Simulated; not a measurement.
**V3Ge: energies, forces and stress near the listed structure**

A set of self-consistent runs on V3Ge under further strains and shifts, distortions that keep the symmetry, to map its energy surface near the listed cell.

Computed with an electronic-structure code (DFT PBE, scalar-relativistic, plane waves, PAW, unless a step's input says otherwise).

### 1 The starting structure

The structure is cubic, space group Pm-3n (No. 223). The conventional cell has a = 4.780 Å, b = 4.780 Å, c = 4.780 Å, α = 90.00°, β = 90.00°, γ = 90.00°. V (site symmetry -4m2) has 2 V at 2.39 Å and 4 Ge at 2.67 Å as nearest neighbours. Around Ge (site symmetry m-3) lie 12 V at 2.67 Å.

Coordinates:

```xyz
8
Lattice="4.7800 0.0000 0.0000 0.0000 4.7800 0.0000 0.0000 0.0000 4.7800" Properties=species:S:1:pos:R:3 pbc="T T T"
V     1.1950    0.0000    2.3900
V     2.3900    3.5850    0.0000
V     3.5850    0.0000    2.3900
V     2.3900    1.1950    0.0000
V     0.0000    2.3900    3.5850
V     0.0000    2.3900    1.1950
Ge    0.0000    0.0000    0.0000
Ge    2.3900    2.3900    2.3900
```

The structure comes from the Crystallography Open Database.

### 2 A change within the space group

The change: strain xx, yy, zz, yz, xz, xy = +4.3, +4.3, +4.3, +0.0, +0.0, +0.0 %.

input.yaml reads:

```yaml
crystal:
  lattice:
    - [4.9835324, 0.0, 0.0]
    - [0.0, 4.9835324, 0.0]
    - [0.0, 0.0, 4.9835324]
  atoms:
    - { symbol: V, position: [0.25, 0.0, 0.5] }
    - { symbol: V, position: [0.5, 0.75, 0.0] }
    - { symbol: V, position: [0.75, 0.0, 0.5] }
    - { symbol: V, position: [0.5, 0.25, 0.0] }
    - { symbol: V, position: [0.0, 0.5, 0.75] }
    - { symbol: V, position: [0.0, 0.5, 0.25] }
    - { symbol: Ge, position: [0.0, 0.0, 0.0] }
    - { symbol: Ge, position: [0.5, 0.5, 0.5] }
basis:
  ecutwfc: 420
kpoints:
  mp_grid: { grid: [8, 8, 8] }
hamiltonian:
  xc: pbe
scf:
  occupations: { method: gaussian, width: 0.1 }
output:
  forces: true
  stress: true
  eigenvalues: true
  populations: true
```

The run is started by

```sh
> dft run input.yaml --threads 1 --pin off --max-ram 2560MiB --backend cpu --events-out ev --progress --plain --runs-dir out
```

Output (excerpt; [...] marks lines left out):

```text
Warning: RAYON_NUM_THREADS=1 ignored (pool sized by the plan → 1); use --threads N
[...]
Pseudopotentials: kind: paw
Pseudopotential: V, paw, valence charge 13, recommended cutoff 420 eV (normal), V.paw
Pseudopotential: Ge, paw, valence charge 14, recommended cutoff 420 eV (normal), Ge.paw
Functional definition: PBE
[...]
Crystal: 8 atoms, lattice volume = 123.769 Å³
Basis set: ecut = 420 eV, 2469 PW (Γ), exchange–correlation on 72×72×72 points (8 copies of the dense FFT grid, shifted against one another)
Bands: 64, of which v1, the nominal top of the filled ones, is band 53 counted from 1 (52 counted from 0)
Symmetry: 48 space group operations
Space group: Pm-3n (ITA 223), of the structure as read, at distance tolerance 5.0e-5 Å
k-points: 35 of 512
[...]
SCF iter   1: F=—  HF=-26066.115494 eV  |F-HF|=—  |Δ(HF+E_count)|=         —  Δρ=4.68e-3  dr2=2.01e-2  ethr=1.77e-3  ⟨swp⟩=4.8  Hψ=7235  notcnv=0
[...]
SCF iter   7: F=-26066.111069 eV  HF=-26066.111069 eV  |F-HF|=4.21e-8  |Δ(HF+E_count)|=   6.48e-8  Δρ=7.29e-6  dr2=4.84e-8  ethr=9.43e-11  ⟨swp⟩=7.8  Hψ=7976  notcnv=0
[...]
SCF converged after 7 iterations
Free energy (F): -26066.111069 eV
[...]
E sigma→0 (E₀):  -26066.074226 eV
Entropy (-TS):   -0.073686 eV (-9.211 meV/atom)
Fermi energy:    14.047707 eV
[...]
--- Forces (eV/Å), atoms counted from 1 ---
  atom   1  V      0.00000000    -0.00000000     0.00000000
  atom   2  V      0.00000000    -0.00000000     0.00000000
  atom   3  V      0.00000000     0.00000000     0.00000000
  atom   4  V     -0.00000000    -0.00000000     0.00000000
  atom   5  V      0.00000000     0.00000000     0.00000000
  atom   6  V      0.00000000     0.00000000     0.00000000
  atom   7  Ge     0.00000000     0.00000000     0.00000000
  atom   8  Ge     0.00000000    -0.00000000    -0.00000000
[...]
--- Stress (GPa, compression-positive) ---
      -18.732971       0.000000       0.000000
       -0.000000     -18.732971       0.000000
        0.000000       0.000000     -18.732971
  P = ⅓ Tr σ = -18.7330 GPa (-187.330 kbar)
--- Band table (eV; the first three rows and the last of 35) ---
[...]
--- Löwdin populations: 8 sites ---
  site symbol       q [e]
     0      V     12.5994
     1      V     12.5994
     2      V     12.5994
     3      V     12.5994
     4      V     12.5994
     5      V     12.5994
     6     Ge     14.7729
     7     Ge     14.7729
  spilling = 0.008091 (of n_electrons = 106.000000)
```

Wall time 21 s (1 thread of Intel Xeon at 2.70GHz, shared host); peak memory 0.53 GiB.

By site:

```
atom  Löwdin electrons
  V1             12.60
  V2             12.60
  V3             12.60
  V4             12.60
  V5             12.60
  V6             12.60
 Ge7             14.77
 Ge8             14.77
```

The Löwdin counts miss 0.86 of the 106 electrons, which the atomic orbitals do not span, so they are no charges.

### 3 A change within the space group

What differs from the listed cell: strain xx, yy, zz, yz, xz, xy = -0.3, -0.3, -0.3, +0.0, +0.0, +0.0 %.

input.yaml: that of step 2 with these lines changed.

```diff
@@ -2,5 +2,5 @@
   lattice:
-    - [4.9835324, 0.0, 0.0]
-    - [0.0, 4.9835324, 0.0]
-    - [0.0, 0.0, 4.9835324]
+    - [4.7634134, 0.0, 0.0]
+    - [0.0, 4.7634134, 0.0]
+    - [0.0, 0.0, 4.7634134]
   atoms:
@@ -27 +27,5 @@
   populations: true
+  write_density: true
+  write_potential: true
+  elf: true
+  volumetric_format: npy
```

The run is started by

```sh
> dft run input.yaml --threads 1 --pin off --max-ram 2560MiB --backend cpu --events-out ev --progress --plain --runs-dir out
```

Output (excerpt; [...] marks lines left out):

```text
Warning: RAYON_NUM_THREADS=1 ignored (pool sized by the plan → 1); use --threads N
[...]
[... 4 set-up lines as earlier in the session ...]
[...]
Crystal: 8 atoms, lattice volume = 108.082 Å³
Basis set: ecut = 420 eV, 2103 PW (Γ), exchange–correlation on 64×64×64 points (8 copies of the dense FFT grid, shifted against one another)
Bands: 64, of which v1, the nominal top of the filled ones, is band 53 counted from 1 (52 counted from 0)
[... 1 set-up line as earlier in the session ...]
Space group: Pm-3n (ITA 223), of the structure as read, at distance tolerance 4.8e-5 Å
k-points: 35 of 512
[...]
SCF iter   1: F=—  HF=-26067.152871 eV  |F-HF|=—  |Δ(HF+E_count)|=         —  Δρ=5.36e-3  dr2=1.84e-2  ethr=1.77e-3  ⟨swp⟩=4.8  Hψ=7144  notcnv=0
[...]
  atom   1  V      0.00000000    -0.00000000     0.00000000
  atom   2  V      0.00000000     0.00000000     0.00000000
  atom   3  V      0.00000000     0.00000000     0.00000000
  atom   4  V     -0.00000000     0.00000000     0.00000000
  atom   5  V     -0.00000000     0.00000000    -0.00000000
  atom   6  V     -0.00000000    -0.00000000     0.00000000
  atom   7  Ge     0.00000000     0.00000000     0.00000000
  atom   8  Ge     0.00000000     0.00000000    -0.00000000
[...]
--- Stress (GPa, compression-positive) ---
       -0.087339       0.000000       0.000000
        0.000000      -0.087339       0.000000
        0.000000       0.000000      -0.087339
  P = ⅓ Tr σ = -0.0873 GPa (-0.873 kbar)
--- Band table (eV; the first three rows and the last of 35) ---
[...]
--- Löwdin populations: 8 sites ---
  site symbol       q [e]
     0      V     12.6378
     1      V     12.6378
     2      V     12.6378
     3      V     12.6378
     4      V     12.6378
     5      V     12.6378
     6     Ge     14.6983
     7     Ge     14.6983
  spilling = 0.007327 (of n_electrons = 106.000000)
```

Run time: 23 s. Hardware: 1 thread of Intel Xeon at 2.70GHz, shared host; peak memory 0.5 GiB.

Site by site:

```
atom  Löwdin electrons
  V1             12.64
  V2             12.64
  V3             12.64
  V4             12.64
  V5             12.64
  V6             12.64
 Ge7             14.70
 Ge8             14.70
```

The Löwdin counts miss 0.78 of the 106 electrons, which the atomic orbitals do not span, so they are no charges.

Density in a lattice plane of the grid's cell (edges 4.76 and 4.76 Å, at 0.000 of the third edge), which holds V and Ge.

Ten even steps from ' ' (0.23 e/Å³) to '@' (56.69 e/Å³):
```
++--..                                      ..--
..                                              
                                                
                                                
                                                
                                                
                                                
            ..                      ..          
        ....::....              ....::....      
        ..::::::..              ..::::::..      
        ....::....              ....::....      
            ..                      ..          
                                                
                                                
                                                
                                                
                                                
..                                              
++--..                                      ..--
@@**..                                      ..**
```
Columns run along the first of these edges and rows up along the second, over one cell in 24 and 20 even steps from the bottom left corner. Atoms in the plane (fractional): V at (0.25, 0.50), V at (0.75, 0.50), Ge at (0.00, 0.00).

ELF in the same plane.

Ten even steps from '0' (0.01) to '9' (0.76):
```
000345664333333346654300
112456765444444456765421
344566665555555556666544
555555555666766655555555
665422223467776432222456
543111111246764211111134
431135553224542235553113
322479987423432478997422
324799999743334799999742
335899899853335899899853
324799999743334799999742
322479987423432478997422
431135553224542235553113
543111111246764211111134
665422223467776432222456
555555555666766655555555
344566665555555556666544
112456765444444456765421
000345664333333346654300
300245654333333345654200
```
Columns run along the first of these edges and rows up along the second, over one cell in 24 and 20 even steps from the bottom left corner. Atoms in the plane (fractional): V at (0.25, 0.50), V at (0.75, 0.50), Ge at (0.00, 0.00).

Both are smooth fields of the valence electrons: close to the nuclei they are not physical.

The highest ELF values outside the cores: 0.60 between the atoms, 1.7 Å from V; 0.55 beside Ge, off the lines to its neighbours, 1.3 Å from Ge.

### 4 Relaxing from there

input.yaml: that of step 3 with these lines changed.

```diff
@@ -26,6 +26,6 @@
   eigenvalues: true
-  populations: true
-  write_density: true
-  write_potential: true
-  elf: true
-  volumetric_format: npy
+relax:
+  adjacent_minimum: "off"
+  f_tol: 0.02
+  max_steps: 40
+  cell: { stress_tol: 0.1 }
```

The run is started by

```sh
> dft run input.yaml --threads 1 --pin off --max-ram 2560MiB --backend cpu --events-out ev --progress --plain --runs-dir out
```

Output (excerpt; [...] marks lines left out):

```text
Warning: RAYON_NUM_THREADS=1 ignored (pool sized by the plan → 1); use --threads N
[...]
[... 4 set-up lines as earlier in the session ...]
[...]
Crystal: 8 atoms, lattice volume = 108.082 Å³
Basis set: ecut = 420 eV, 2103 PW (Γ), exchange–correlation on 64×64×64 points (8 copies of the dense FFT grid, shifted against one another)
Bands: 64, of which v1, the nominal top of the filled ones, is band 53 counted from 1 (52 counted from 0)
[... 2 set-up lines as earlier in the session ...]
k-points: 35 of 512
[...]
SCF iter   1: F=—  HF=-26067.152871 eV  |F-HF|=—  |Δ(HF+E_count)|=         —  Δρ=5.36e-3  dr2=1.84e-2  ethr=1.77e-3  ⟨swp⟩=4.8  Hψ=7144  notcnv=0
[...]
  atom   8  Ge     0.00000000     0.00000000    -0.00000000
[...]
--- Stress (GPa, compression-positive) ---
       -0.087227       0.000000       0.000000
        0.000000      -0.087227       0.000000
        0.000000       0.000000      -0.087227
  P = ⅓ Tr σ = -0.0872 GPa (-0.872 kbar)
--- Band table (eV; the first three rows and the last of 35) ---
[...]
--- Relaxed structure (1 steps of the walk, 1 accepted, 1 SCFs on fresh bases) ---
  F+E_penalty+E_count = -26067.14741876 eV   max|allowed force component| = 1.749e-17 eV/Å   (the final SCF, on the basis selected at the relaxed cell)
  cell:  # Å, volume = 108.0824 Å³
    - [4.7634134, 0.0, 0.0]
    - [0.0, 4.7634134, 0.0]
    - [0.0, 0.0, 4.7634134]
  atoms:
    - { symbol: V, position: [0.25, 0.0, 0.5] }
    - { symbol: V, position: [0.5, 0.75, 0.0] }
    - { symbol: V, position: [0.75, 0.0, 0.5] }
    - { symbol: V, position: [0.5, 0.25, 0.0] }
    - { symbol: V, position: [0.0, 0.5, 0.75] }
    - { symbol: V, position: [0.0, 0.5, 0.25] }
    - { symbol: Ge, position: [0.0, 0.0, 0.0] }
    - { symbol: Ge, position: [0.5, 0.5, 0.5] }
```

Wall time 36 s (1 thread of Intel Xeon at 2.70GHz, shared host); peak memory 0.53 GiB.

The steps of the relaxation:

| step | E - E(step 1) (eV/cell) | largest force component (eV/Å) | pressure (GPa) | volume (Å³) |
| --- | --- | --- | --- | --- |
| 1 | 0.0000 | 0.0000 | -0.09 | 108.08 |
| 2 | 0.0000 | 0.0000 | -0.09 | 108.08 |

Step 1 is the start. Step 2 repeats the geometry before it on a plane-wave basis chosen anew for that cell, so its energy need not be comparable with the rows above.

|  | before | after | change |
| --- | --- | --- | --- |
| a (Å) | 4.763 | 4.763 | 0.0 % |
| b (Å) | 4.763 | 4.763 | 0.0 % |
| c (Å) | 4.763 | 4.763 | 0.0 % |
| volume (Å³/atom) | 13.51 | 13.51 | 0.0 % |
| shortest distance (Å) | 2.382 | 2.382 | 0.0 % |
| space group (0.01 Å) | Pm-3n | Pm-3n | same |

Forces and stress were held to the start's 48 operations: a distortion of lower symmetry was not tested.

### 5 All points side by side

```
step                             case  energy (meV/atom)  pressure (GPa)  largest force (eV/Å)  gap on the mesh (eV)
             listed cell, run earlier                  0            -2.0                  0.00                  0.00
   2  a change within the space group             +128.7           -18.7                  0.00                  0.00
   3  a change within the space group               -0.9            -0.1                  0.00                  0.00
   4     relaxed from the step before               -0.9            -0.1                  0.00                  0.00
```

Energies are counted from the listed cell, with the smearing taken to zero. A gap of 0.00 means none on the mesh at this level.

What this shows: The listed cell carries -2.0 GPa and forces up to 0.00 eV/Å at this level, so it is not this functional's equilibrium. The lowest comparable point ties with the listed cell within 3 meV/atom. The costliest is step 2, at 129 meV/atom. The distorted cells of the listed formula and level show no gap on the mesh. Relaxing from the distorted cell (step 4) gains 0 meV/atom and ends in space group Pm-3n.
